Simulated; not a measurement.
# LaSc3S: one candidate of a structure search

Aim: relax a trial structure of LaSc3S and see where it ends.

Computed with an electronic-structure code (DFT PBE, scalar-relativistic, plane waves, PAW, unless a step's input says otherwise).

## Step 1: Starting point

The structure is cubic, space group Pm-3m (No. 221). Conventional cell: a = 4.631 Å, b = 4.631 Å, c = 4.631 Å, α = 90.00°, β = 90.00°, γ = 90.00°. Around La (site symmetry m-3m) lie 12 Sc at 3.27 Å. Sc (site symmetry 4/mmm) has 2 S at 2.32 Å as nearest neighbours. Around S (site symmetry m-3m) lie 6 Sc at 2.32 Å.

Coordinates:

```
CELL_PARAMETERS angstrom
4.63118 0.00000 0.00000
0.00000 4.63118 0.00000
0.00000 0.00000 4.63118
ATOMIC_POSITIONS crystal
La 0.00000 0.00000 0.00000
Sc 0.00000 0.50000 0.50000
Sc 0.50000 0.00000 0.50000
Sc 0.50000 0.50000 0.00000
S 0.50000 0.50000 0.50000
```

Recipe of the guess: species swapped into a database cell of MgNi3C (Pm-3m, No. 221), with La on the Mg sites, Sc on the Ni sites and S on the C sites. Lengths come from tabulated atomic sizes and are only a guess.

## Step 2: Probe: one point on a coarse mesh

input.yaml reads:

```yaml
crystal:
  lattice:
    - [4.63118328, 0.0, 0.0]
    - [0.0, 4.63118328, 0.0]
    - [0.0, 0.0, 4.63118328]
  atoms:
    - { symbol: La, position: [0.0, 0.0, 0.0] }
    - { symbol: Sc, position: [0.0, 0.5, 0.5] }
    - { symbol: Sc, position: [0.5, 0.0, 0.5] }
    - { symbol: Sc, position: [0.5, 0.5, 0.0] }
    - { symbol: S, position: [0.5, 0.5, 0.5] }
basis:
  ecutwfc: 420
kpoints:
  mp_grid: { grid: [4, 4, 4] }
hamiltonian:
  xc: pbe
scf:
  occupations: { method: gaussian, width: 0.1 }
  lower_state_search: "off"
output:
  forces: true
  stress: true
  eigenvalues: true
```

Launch:

```
$ dft run input.yaml --threads 1 --pin off --max-ram 2048MiB --backend cpu --events-out ev --progress --plain --runs-dir out
```

Log:

```text
[... 35 lines left out ...]
SCF 1 converged in 7 iterations: F = -13561.145869 eV  dr2 = 8.05e-9
SCF converged after 7 iterations
Free energy (F): -13561.145869 eV
Harris-Foulkes:  -13561.145869 eV  (|F-HF|=3.37e-9)
Internal energy: -13561.134545 eV  (E = F + TS)
E sigma→0 (E₀):  -13561.140207 eV
Entropy (-TS):   -0.011324 eV (-2.265 meV/atom)
Fermi energy:    12.940404 eV
--- Per-component energies (eV) ---
  E_band       = -364.726441
  E_kinetic    = 1115.139526
  E_local      = -2748.431542  (includes V_loc(G=0)·N_el)
  E_nonlocal   = 375.037223
  E_hartree    = 975.637533
  E_xc         = -561.169721
  E_vxc        = -638.451331  (∫ρ·V_xc dr)
  E_paw        = -8885.065659  (= ΣΔE_a)
  E_vpaw       = -419.298047  (= ΣTr[D̂ρ^β])
  E_aug_tail   = 0.000033  (compensation charges beyond the density's cutoff)
  E_ewald      = -3832.281938
  E_smearing   = -0.011324  (= −TS)
  E_closure    = 0.000000  (closes the sum)
  Σ components = -13561.145869   (vs F -13561.145869, Δ=0.00e0)
--- Forces (eV/Å), atoms counted from 1 ---
  atom   1  La    -0.00000000     0.00000000     0.00000000
  atom   2  Sc     0.00000000    -0.00000000    -0.00000000
  atom   3  Sc     0.00000000    -0.00000000     0.00000000
  atom   4  Sc     0.00000000    -0.00000000    -0.00000000
  atom   5  S      0.00000000     0.00000000     0.00000000
  max |Σ_I F_I| component: 1.32e-28 eV/Å
--- Stress (GPa, compression-positive) ---
       21.498885      -0.000000       0.000000
       -0.000000      21.498885       0.000000
        0.000000       0.000000      21.498885
  P = ⅓ Tr σ = 21.4989 GPa (214.989 kbar)
--- Band table (eV; the first three rows and the last of 10) ---
  k-point 0: bands = ["-35.7685", "-35.6957", "-35.6957", "-18.9337", "-14.6881", "-14.6881", "-14.6881", "-14.4243", "-14.4243", "-14.4243", "-14.3466", "-14.3466", "-14.3466", "-2.7293", "-2.7293", "-2.7293", "-1.9978", "9.0841", "9.0841", "9.0841", "9.7250", "10.9141", "10.9141", "11.5458", "11.5458", "11.5458", "14.5043", "14.5043", "14.5043", "15.0265"]
  k-point 1: bands = ["-35.7591", "-35.7047", "-35.6956", "-18.9363", "-14.6623", "-14.6623", "-14.6539", "-14.4346", "-14.4346", "-14.4273", "-14.3981", "-14.3616", "-14.3616", "-2.8470", "-2.7401", "-2.7401", "-1.7094", "7.8630", "8.8037", "8.8037", "10.4878", "11.2992", "11.4921", "11.8122", "12.2561", "12.2561", "13.9023", "14.6608", "14.6608", "14.8891"]
  k-point 2: bands = ["-35.7441", "-35.7193", "-35.6955", "-18.9389", "-14.6296", "-14.6296", "-14.5998", "-14.4692", "-14.4552", "-14.4552", "-14.4302", "-14.3733", "-14.3733", "-2.9500", "-2.7509", "-2.7509", "-1.4054", "6.9577", "8.5918", "8.5918", "11.2665", "11.8265", "12.2727", "12.2862", "13.1510", "13.1510", "13.1738", "14.2921", "14.6806", "14.9095"]
  k-point 9: bands = ["-35.7188", "-35.7188", "-35.7188", "-18.9203", "-15.0319", "-14.5925", "-14.5925", "-14.5925", "-14.3653", "-14.3653", "-14.3282", "-14.3282", "-14.3282", "-2.8188", "-2.8188", "-2.8188", "-0.3157", "6.5153", "6.5153", "6.5153", "12.3284", "12.3284", "12.3284", "12.5004", "14.4589", "14.4589", "14.4589", "14.5342", "14.5342", "14.5342"]
```

Wall time 1.9 s (1 thread of Arm Neoverse V2, shared host); peak memory 0.36 GiB.

Read-out: pressure 21.5 GPa, largest force 0.00 eV/Å, gap on this mesh none (metal). A cheap, loose relaxation comes first.

## Step 3: A loose first relaxation

Changes to input.yaml since step 2:

```diff
@@ -24 +24,6 @@
   eigenvalues: true
+relax:
+  adjacent_minimum: "off"
+  f_tol: 0.04
+  max_steps: 70
+  cell: { stress_tol: 0.4 }
```

Launch:

```
$ dft run input.yaml --threads 1 --pin off --max-ram 2048MiB --backend cpu --events-out ev --progress --plain --runs-dir out
```

Log:

```text
Warning: RAYON_NUM_THREADS=1 ignored (pool sized by the plan → 1); use --threads N
Engine: dft, aarch64-unknown-linux-gnu
Pseudopotentials: kind: paw
Pseudopotential: La, paw, valence charge 11, recommended cutoff 420 eV (normal), La.paw
Pseudopotential: Sc, paw, valence charge 11, recommended cutoff 420 eV (normal), Sc.paw
Pseudopotential: S, paw, valence charge 6, recommended cutoff 420 eV (normal), S.paw
Functional definition: PBE
  parameter kappa = 0.804
  parameter beta = 0.06672455060314922
  exchange = pbe_x(kappa = kappa, mu = beta*pi^2/3)
  correlation = pbe_c(beta = beta)
Crystal: 5 atoms, lattice volume = 99.329 Å³
Basis set: ecut = 420 eV, 1935 PW (Γ), exchange–correlation on 64×64×64 points (8 copies of the dense FFT grid, shifted against one another)
Bands: 30, of which v1, the nominal top of the filled ones, is band 25 counted from 1 (24 counted from 0)
Symmetry: 48 space group operations
Space group: Pm-3m (ITA 221), of the structure as read, at distance tolerance 4.6e-5 Å
k-points: 10 of 64
Non-local potential: La, projectors of the file, l = 0: 3, l = 1: 2, l = 2: 2, l = 3: 3
Non-local potential: Sc, projectors of the file, l = 0: 3, l = 1: 2, l = 2: 3, l = 3: 1
Non-local potential: S, projectors of the file, l = 0: 2, l = 1: 2, l = 2: 2
PAW form: soft (Blöchl's): semilocal exchange-correlation on the pseudo side does not see the compensation charge
PAW one-centre angular grid: La, 590 points (default); XC on 64 Gauss nodes
PAW one-centre angular grid: Sc, 590 points (default); XC on 64 Gauss nodes
PAW one-centre angular grid: S, 110 points (default); XC on 64 Gauss nodes
Initial density: superposition of atomic densities (neutral atoms: chi_scale 0, normalization atom), corrected by the library's trained network
Initial wavefunctions: pseudopotential atomic-orbital guess
Functional: x = pbe(κ = 0.804, μ = 0.2195149727645171), c = pbe(β = 0.06672455060314922)
SCF iter   1: F=—  HF=-13561.149651 eV  |F-HF|=—  |Δ(HF+E_count)|=         —  Δρ=3.68e-3  dr2=1.29e-2  ethr=1.77e-3  ⟨swp⟩=5.4  Hψ=1366  notcnv=0
preconditioner: auto → Resta (q_TF=auto, 2.433 Å⁻¹)  ε∞=6.4  [insulator: Δε(μ)=0.202 eV  Ē_g=7.887 eV  σ=0.100 eV  W_gap=0.81  n_scr=26 (ndim 8)  ℏωp=18.3 eV  f_vac=0.000  D(μ)=2.30/eV (n_scr^D=18)  ε∞_Penn≈6.4]
SCF iter   2: F=—  HF=-13561.145983 eV  |F-HF|=—  |Δ(HF+E_count)|=   3.67e-3  Δρ=1.92e-3  dr2=3.10e-3  ethr=2.57e-5  ⟨swp⟩=2.5  Hψ=647  notcnv=0  defer=1
SCF iter   3: F=—  HF=-13561.145929 eV  |F-HF|=—  |Δ(HF+E_count)|=   5.41e-5  Δρ=3.95e-4  dr2=1.69e-4  ethr=6.19e-6  ⟨swp⟩=2.2  Hψ=560  notcnv=0  defer=1
SCF iter   4: F=—  HF=-13561.145954 eV  |F-HF|=—  |Δ(HF+E_count)|=   2.51e-5  Δρ=1.42e-4  dr2=1.25e-5  ethr=3.37e-7  ⟨swp⟩=2.0  Hψ=508  notcnv=0  defer=1
SCF iter   5: F=—  HF=-13561.145869 eV  |F-HF|=—  |Δ(HF+E_count)|=   8.56e-5  Δρ=4.58e-5  dr2=1.89e-6  ethr=2.49e-8  ⟨swp⟩=2.0  Hψ=517  notcnv=0  defer=1
SCF iter   6: F=—  HF=-13561.145869 eV  |F-HF|=—  |Δ(HF+E_count)|=   1.84e-7  Δρ=1.38e-5  dr2=2.24e-7  ethr=3.77e-9  ⟨swp⟩=2.0  Hψ=503  notcnv=0  defer=1
SCF iter   7: F=-13561.145869 eV  HF=-13561.145869 eV  |F-HF|=3.37e-9  |Δ(HF+E_count)|=   3.01e-8  Δρ=2.61e-6  dr2=8.05e-9  ethr=2.00e-10  ⟨swp⟩=6.3  Hψ=1265  notcnv=0
SCF 1 converged in 7 iterations: F = -13561.145869 eV  dr2 = 8.05e-9
relax step   1: F+E_penalty+E_count = -13561.14586906 eV  Δ(F+E_penalty+E_count) = +0.000e0 eV  max|allowed force component| = 4.788e-29 eV/Å  Δτ_max = 0.0000 Å  P = +21.499 GPa  Ω = 99.329 Å³  (7 SCF iters, dr2 threshold 1.00e-7 eV, accepted)
Crystal: 5 atoms, lattice volume = 114.650 Å³
Basis set: ecut = 420 eV, 2205 PW (Γ), exchange–correlation on 64×64×64 points (8 copies of the dense FFT grid, shifted against one another)
Initial density: handed on by an earlier stage of this run
Initial wavefunctions: those handed on with the density
iter 1 solved again at ethr=1.31e-4 eV; its pass at ethr=3.10e-3 eV (dr2=6.57e-2 eV) is discarded
SCF iter   1: F=—  HF=-13562.405016 eV  |F-HF|=—  |Δ(HF+E_count)|=         —  Δρ=5.40e-3  dr2=6.42e-2  ethr=1.31e-4  ⟨swp⟩=2.0  Hψ=1925  notcnv=0
preconditioner: auto → Resta (q_TF=auto, 2.376 Å⁻¹)  ε∞=5.9  [insulator: Δε(μ)=0.161 eV  Ē_g=7.692 eV  σ=0.100 eV  W_gap=0.74  n_scr=26 (ndim 8)  ℏωp=17.0 eV  f_vac=0.000  D(μ)=5.15/eV (n_scr^D=32)  ε∞_Penn≈5.9]
SCF iter   2: F=—  HF=-13562.392290 eV  |F-HF|=—  |Δ(HF+E_count)|=   1.27e-2  Δρ=2.37e-3  dr2=6.83e-3  ethr=1.28e-4  ⟨swp⟩=3.0  Hψ=421  notcnv=0
SCF iter   3: F=—  HF=-13562.390965 eV  |F-HF|=—  |Δ(HF+E_count)|=   1.33e-3  Δρ=9.05e-4  dr2=7.60e-4  ethr=1.37e-5  ⟨swp⟩=2.1  Hψ=563  notcnv=0
SCF iter   4: F=—  HF=-13562.390986 eV  |F-HF|=—  |Δ(HF+E_count)|=   2.07e-5  Δρ=2.53e-4  dr2=9.35e-5  ethr=1.52e-6  ⟨swp⟩=2.0  Hψ=529  notcnv=0
SCF iter   5: F=—  HF=-13562.391162 eV  |F-HF|=—  |Δ(HF+E_count)|=   1.77e-4  Δρ=6.23e-5  dr2=4.13e-6  ethr=1.87e-7  ⟨swp⟩=2.1  Hψ=421  notcnv=0
SCF iter   6: F=-13562.391163 eV  HF=-13562.391163 eV  |F-HF|=4.45e-8  |Δ(HF+E_count)|=   1.11e-6  Δρ=8.70e-6  dr2=9.20e-8  ethr=1.00e-9  ⟨swp⟩=8.3  Hψ=1670  notcnv=0
SCF 2 converged in 6 iterations: F = -13562.391163 eV  dr2 = 9.20e-8
relax step   2: F+E_penalty+E_count = -13562.39116335 eV  Δ(F+E_penalty+E_count) = -1.245e0 eV  max|allowed force component| = 1.520e-29 eV/Å  Δτ_max = 0.0000 Å  P = +6.268 GPa  Ω = 114.650 Å³  energy of the carried Pulay correction = -2.206e-3 eV  (6 SCF iters, dr2 threshold 5.00e-7 eV, accepted)
Crystal: 5 atoms, lattice volume = 122.404 Å³
Basis set: ecut = 420 eV, 2373 PW (Γ), exchange–correlation on 64×64×64 points (8 copies of the dense FFT grid, shifted against one another)
iter 1 solved again at ethr=1.10e-5 eV; its pass at ethr=3.10e-3 eV (dr2=5.49e-3 eV) is discarded
SCF iter   1: F=—  HF=-13562.576639 eV  |F-HF|=—  |Δ(HF+E_count)|=         —  Δρ=1.98e-3  dr2=5.43e-3  ethr=1.10e-5  ⟨swp⟩=2.2  Hψ=2082  notcnv=0
preconditioner: auto → Kerker (q_TF=auto, 2.350 Å⁻¹)  [metal: Δε(μ)=0.076 eV  Ē_g=7.634 eV  σ=0.100 eV  W_gap=0.41  n_scr=26 (ndim 8)  ℏωp=16.4 eV  f_vac=0.000  D(μ)=7.98/eV (n_scr^D=80)]
SCF iter   2: F=—  HF=-13562.575873 eV  |F-HF|=—  |Δ(HF+E_count)|=   7.66e-4  Δρ=1.16e-3  dr2=1.78e-3  ethr=1.09e-5  ⟨swp⟩=1.8  Hψ=336  notcnv=0
SCF iter   3: F=—  HF=-13562.575601 eV  |F-HF|=—  |Δ(HF+E_count)|=   2.73e-4  Δρ=2.25e-4  dr2=9.51e-5  ethr=3.55e-6  ⟨swp⟩=2.0  Hψ=554  notcnv=0
SCF iter   4: F=—  HF=-13562.576046 eV  |F-HF|=—  |Δ(HF+E_count)|=   4.45e-4  Δρ=6.63e-5  dr2=8.83e-6  ethr=1.90e-7  ⟨swp⟩=2.0  Hψ=466  notcnv=0
SCF iter   5: F=—  HF=-13562.576045 eV  |F-HF|=—  |Δ(HF+E_count)|=   9.50e-7  Δρ=1.52e-5  dr2=5.06e-7  ethr=1.77e-8  ⟨swp⟩=2.0  Hψ=441  notcnv=0
SCF iter   6: F=-13562.576045 eV  HF=-13562.576045 eV  |F-HF|=7.60e-8  |Δ(HF+E_count)|=   5.75e-8  Δρ=6.59e-6  dr2=8.67e-8  ethr=1.00e-9  ⟨swp⟩=7.8  Hψ=1475  notcnv=0
SCF 3 converged in 6 iterations: F = -13562.576045 eV  dr2 = 8.67e-8
relax step   3: F+E_penalty+E_count = -13562.57604459 eV  Δ(F+E_penalty+E_count) = -1.849e-1 eV  max|allowed force component| = 1.099e-29 eV/Å  Δτ_max = 0.0000 Å  P = +1.673 GPa  Ω = 122.404 Å³  energy of the carried Pulay correction = -3.207e-3 eV  (6 SCF iters, dr2 threshold 5.00e-7 eV, accepted)
Crystal: 5 atoms, lattice volume = 125.493 Å³
Basis set: ecut = 420 eV, 2469 PW (Γ), exchange–correlation on 64×64×64 points (8 copies of the dense FFT grid, shifted against one another)
iter 1 solved again at ethr=1.18e-6 eV; its pass at ethr=3.10e-3 eV (dr2=5.89e-4 eV) is discarded
SCF iter   1: F=—  HF=-13562.593178 eV  |F-HF|=—  |Δ(HF+E_count)|=         —  Δρ=7.35e-4  dr2=6.15e-4  ethr=1.18e-6  ⟨swp⟩=2.8  Hψ=2117  notcnv=0
preconditioner: auto → Kerker (q_TF=auto, 2.340 Å⁻¹)  [metal: Δε(μ)=0.042 eV  Ē_g=7.576 eV  σ=0.100 eV  W_gap=0.23  n_scr=26 (ndim 8)  ℏωp=16.2 eV  f_vac=0.000  D(μ)=8.90/eV (n_scr^D=92)]
SCF iter   2: F=—  HF=-13562.593106 eV  |F-HF|=—  |Δ(HF+E_count)|=   7.19e-5  Δρ=4.47e-4  dr2=2.39e-4  ethr=1.18e-6  ⟨swp⟩=1.3  Hψ=303  notcnv=0
SCF iter   3: F=—  HF=-13562.593623 eV  |F-HF|=—  |Δ(HF+E_count)|=   5.16e-4  Δρ=7.69e-5  dr2=1.18e-5  ethr=4.77e-7  ⟨swp⟩=2.0  Hψ=505  notcnv=0
SCF iter   4: F=—  HF=-13562.593622 eV  |F-HF|=—  |Δ(HF+E_count)|=   9.42e-7  Δρ=2.13e-5  dr2=8.73e-7  ethr=2.36e-8  ⟨swp⟩=2.0  Hψ=538  notcnv=0
SCF iter   5: F=-13562.593621 eV  HF=-13562.593622 eV  |F-HF|=6.27e-8  |Δ(HF+E_count)|=   1.13e-7  Δρ=6.15e-6  dr2=9.89e-8  ethr=1.00e-9  ⟨swp⟩=7.8  Hψ=1554  notcnv=0
SCF 4 converged in 5 iterations: F = -13562.593621 eV  dr2 = 9.89e-8
relax step   4: F+E_penalty+E_count = -13562.59362148 eV  Δ(F+E_penalty+E_count) = -1.758e-2 eV  max|allowed force component| = 1.788e-29 eV/Å  Δτ_max = 0.0000 Å  P = +0.218 GPa  Ω = 125.493 Å³  energy of the carried Pulay correction = -3.587e-3 eV  (5 SCF iters, dr2 threshold 5.00e-7 eV, accepted)
Basis set: ecut = 420 eV, 2469 PW (Γ), exchange–correlation on 72×72×72 points (8 copies of the dense FFT grid, shifted against one another)
Initial wavefunctions: pseudopotential atomic-orbital guess (no wavefunctions were taken with the density)
iter 1 solved again at ethr=4.49e-7 eV; its pass at ethr=3.10e-3 eV (dr2=2.24e-4 eV) is discarded
SCF iter   1: F=—  HF=-13562.598264 eV  |F-HF|=—  |Δ(HF+E_count)|=         —  Δρ=2.24e-4  dr2=7.87e-6  ethr=4.49e-7  ⟨swp⟩=3.0  Hψ=2273  notcnv=0
preconditioner: auto → Kerker (q_TF=auto, 2.340 Å⁻¹)  [metal: Δε(μ)=0.030 eV  Ē_g=7.613 eV  σ=0.100 eV  W_gap=0.17  n_scr=26 (ndim 8)  ℏωp=16.2 eV  f_vac=0.000  D(μ)=8.89/eV (n_scr^D=92)]
SCF iter   2: F=—  HF=-13562.598113 eV  |F-HF|=—  |Δ(HF+E_count)|=   1.51e-4  Δρ=1.19e-4  dr2=2.21e-6  ethr=1.57e-8  ⟨swp⟩=2.3  Hψ=522  notcnv=0
SCF iter   3: F=—  HF=-13562.598119 eV  |F-HF|=—  |Δ(HF+E_count)|=   6.23e-6  Δρ=1.21e-5  dr2=1.03e-7  ethr=4.43e-9  ⟨swp⟩=2.0  Hψ=481  notcnv=0
SCF iter   4: F=-13562.598119 eV  HF=-13562.598119 eV  |F-HF|=9.35e-10  |Δ(HF+E_count)|=   2.13e-8  Δρ=1.58e-6  dr2=2.24e-9  ethr=6.40e-12  ⟨swp⟩=4.9  Hψ=1544  notcnv=0
SCF 5 converged in 4 iterations: F = -13562.598119 eV  dr2 = 2.24e-9
relax step   5: F+E_penalty+E_count = -13562.59811920 eV  Δ(F+E_penalty+E_count) = -4.498e-3 eV  max|allowed force component| = 1.026e-29 eV/Å  Δτ_max = 0.0000 Å  P = +0.262 GPa  Ω = 125.493 Å³  stress off target by 2.62e-1 GPa  SCF on the basis re-selected at this cell (its energy is not comparable with the rows above)  (4 SCF iters)
basis re-selected at this cell: Δ(F+E_penalty+E_count) = -4.498e-3 eV, ΔP = +0.044 GPa vs the last step (what re-selecting the basis moved, of the pressure what is left beyond the Pulay correction that the steps carried, after the strain that the cell walked since its last selection, with what the two solves' SCF thresholds leave and, on support functions, any second-order correction that the steps lacked; it is no measure of the basis error at this ecutwfc). The dense FFT grid was sized anew with the basis: this SCF ran on 36×36×36 points, the steps before it on 32×32×32, so part of this shift can come from that change (see relax.cell in the input reference). This SCF's stress stands 2.62e-1 GPa from its target on what of the cell is left free (relax.cell.stress_tol is 4.00e-1 GPa) and its largest allowed force component is 1.03e-29 eV/Å (relax.f_tol is 4.00e-2 eV/Å): within both
SCF converged after 4 iterations
Free energy (F): -13562.598119 eV
Harris-Foulkes:  -13562.598119 eV  (|F-HF|=9.35e-10)
Internal energy: -13562.553685 eV  (E = F + TS)
E sigma→0 (E₀):  -13562.575902 eV
Entropy (-TS):   -0.044434 eV (-8.887 meV/atom)
Fermi energy:    9.902468 eV
--- Per-component energies (eV) ---
  E_band       = -532.788364
  E_kinetic    = 1088.401003
  E_local      = -3135.586685  (includes V_loc(G=0)·N_el)
  E_nonlocal   = 371.540573
  E_hartree    = 1092.347532
  E_xc         = -551.638705
  E_vxc        = -625.494981  (∫ρ·V_xc dr)
  E_paw        = -8882.672868  (= ΣΔE_a)
  E_vpaw       = -416.344952  (= ΣTr[D̂ρ^β])
  E_aug_tail   = 0.000033  (compensation charges beyond the density's cutoff)
  E_ewald      = -3544.944568
  E_smearing   = -0.044434  (= −TS)
  E_closure    = 0.000000  (closes the sum)
  Σ components = -13562.598119   (vs F -13562.598119, Δ=0.00e0)
--- Forces (eV/Å), atoms counted from 1 ---
  atom   1  La     0.00000000     0.00000000    -0.00000000
  atom   2  Sc    -0.00000000    -0.00000000     0.00000000
  atom   3  Sc     0.00000000    -0.00000000     0.00000000
  atom   4  Sc     0.00000000     0.00000000    -0.00000000
  atom   5  S     -0.00000000    -0.00000000     0.00000000
  max |Σ_I F_I| component: 1.18e-29 eV/Å
--- Stress (GPa, compression-positive) ---
        0.262133       0.000000      -0.000000
        0.000000       0.262133       0.000000
       -0.000000       0.000000       0.262133
  P = ⅓ Tr σ = 0.2621 GPa (2.621 kbar)
--- Band table (eV; the first three rows and the last of 10) ---
  k-point 0: bands = ["-39.5261", "-39.5021", "-39.5021", "-22.4614", "-18.2467", "-18.2467", "-18.2467", "-18.1808", "-18.1808", "-18.1808", "-18.0923", "-18.0923", "-18.0923", "-6.1606", "-6.1606", "-6.1606", "-4.4320", "5.8265", "5.8265", "5.8265", "6.6880", "8.3919", "8.3919", "9.0357", "9.0357", "9.0357", "11.2475", "11.2475", "11.2475", "11.6634"]
  k-point 1: bands = ["-39.5230", "-39.5051", "-39.5021", "-22.4616", "-18.2356", "-18.2356", "-18.2296", "-18.1843", "-18.1843", "-18.1816", "-18.1155", "-18.0996", "-18.0996", "-6.2007", "-6.1627", "-6.1627", "-4.2941", "4.9637", "5.6916", "5.6916", "7.3503", "8.7059", "8.7456", "9.2535", "9.4822", "9.4822", "10.8165", "11.3508", "11.3508", "11.4311"]
  k-point 2: bands = ["-39.5181", "-39.5099", "-39.5021", "-22.4617", "-18.2201", "-18.2201", "-18.2003", "-18.1918", "-18.1918", "-18.1824", "-18.1510", "-18.1074", "-18.1074", "-6.2396", "-6.1648", "-6.1648", "-4.1488", "4.3362", "5.5736", "5.5736", "8.2389", "8.8402", "9.1455", "9.6570", "10.0985", "10.0985", "10.2452", "10.9677", "11.3520", "11.4388"]
  k-point 9: bands = ["-39.5099", "-39.5099", "-39.5099", "-22.4571", "-18.3230", "-18.2474", "-18.2474", "-18.2474", "-18.1392", "-18.1392", "-18.1392", "-18.0619", "-18.0619", "-6.2007", "-6.2007", "-6.2007", "-3.6086", "4.1520", "4.1520", "4.1520", "9.3653", "9.4075", "9.4075", "9.4075", "10.6609", "10.6609", "10.6609", "11.2478", "11.2478", "11.2478"]
--- Relaxed structure (4 steps of the walk, 4 accepted, 1 SCFs on fresh bases) ---
  F+E_penalty+E_count = -13562.59811920 eV   max|allowed force component| = 1.026e-29 eV/Å   (the final SCF, on the basis selected at the relaxed cell)
  cell:  # Å, volume = 125.4931 Å³
    - [5.006566307739057, -7.643534466786842e-34, 0.0]
    - [1.2899718273343674e-33, 5.006566307739057, -6.419766481290786e-35]
    - [0.0, 0.0, 5.006566307739057]
  atoms:
    - { symbol: La, position: [-8.923690604477876e-36, -6.335387140287187e-36, -8.143950648735452e-36] }
    - { symbol: Sc, position: [-6.324557418658188e-36, 0.5, 0.5] }
    - { symbol: Sc, position: [0.5, 2.5991331857209044e-36, 0.5] }
    - { symbol: Sc, position: [0.5, 0.5, 2.2525820943256487e-36] }
    - { symbol: S, position: [0.5, 0.5, 0.5] }
```

It took 10 s on 1 thread of Arm Neoverse V2, shared host; peak memory 0.4 GiB.

The steps of the relaxation:

| step | E - E(step 1) (eV/cell) | largest force component (eV/Å) | pressure (GPa) | volume (Å³) |
| --- | --- | --- | --- | --- |
| 1 | 0.0000 | 0.0000 | 21.50 | 99.33 |
| 2 | -1.2453 | 0.0000 | 6.27 | 114.65 |
| 3 | -1.4302 | 0.0000 | 1.67 | 122.40 |
| 4 | -1.4478 | 0.0000 | 0.22 | 125.49 |
| 5 | -1.4523 | 0.0000 | 0.26 | 125.49 |

Step 1 is the start. Step 5 repeats the geometry before it on a plane-wave basis chosen anew for that cell, so its energy need not be comparable with the rows above.

|  | before | after | change |
| --- | --- | --- | --- |
| a (Å) | 4.631 | 5.007 | +8.1 % |
| b (Å) | 4.631 | 5.007 | +8.1 % |
| c (Å) | 4.631 | 5.007 | +8.1 % |
| volume (Å³/atom) | 19.87 | 25.10 | +26.3 % |
| shortest distance (Å) | 2.316 | 2.503 | +8.1 % |
| space group (0.01 Å) | Pm-3m | Pm-3m | same |

Forces and stress were held to the start's 48 operations: a distortion of lower symmetry was not tested.

(Part 1 of 2 ends here.)
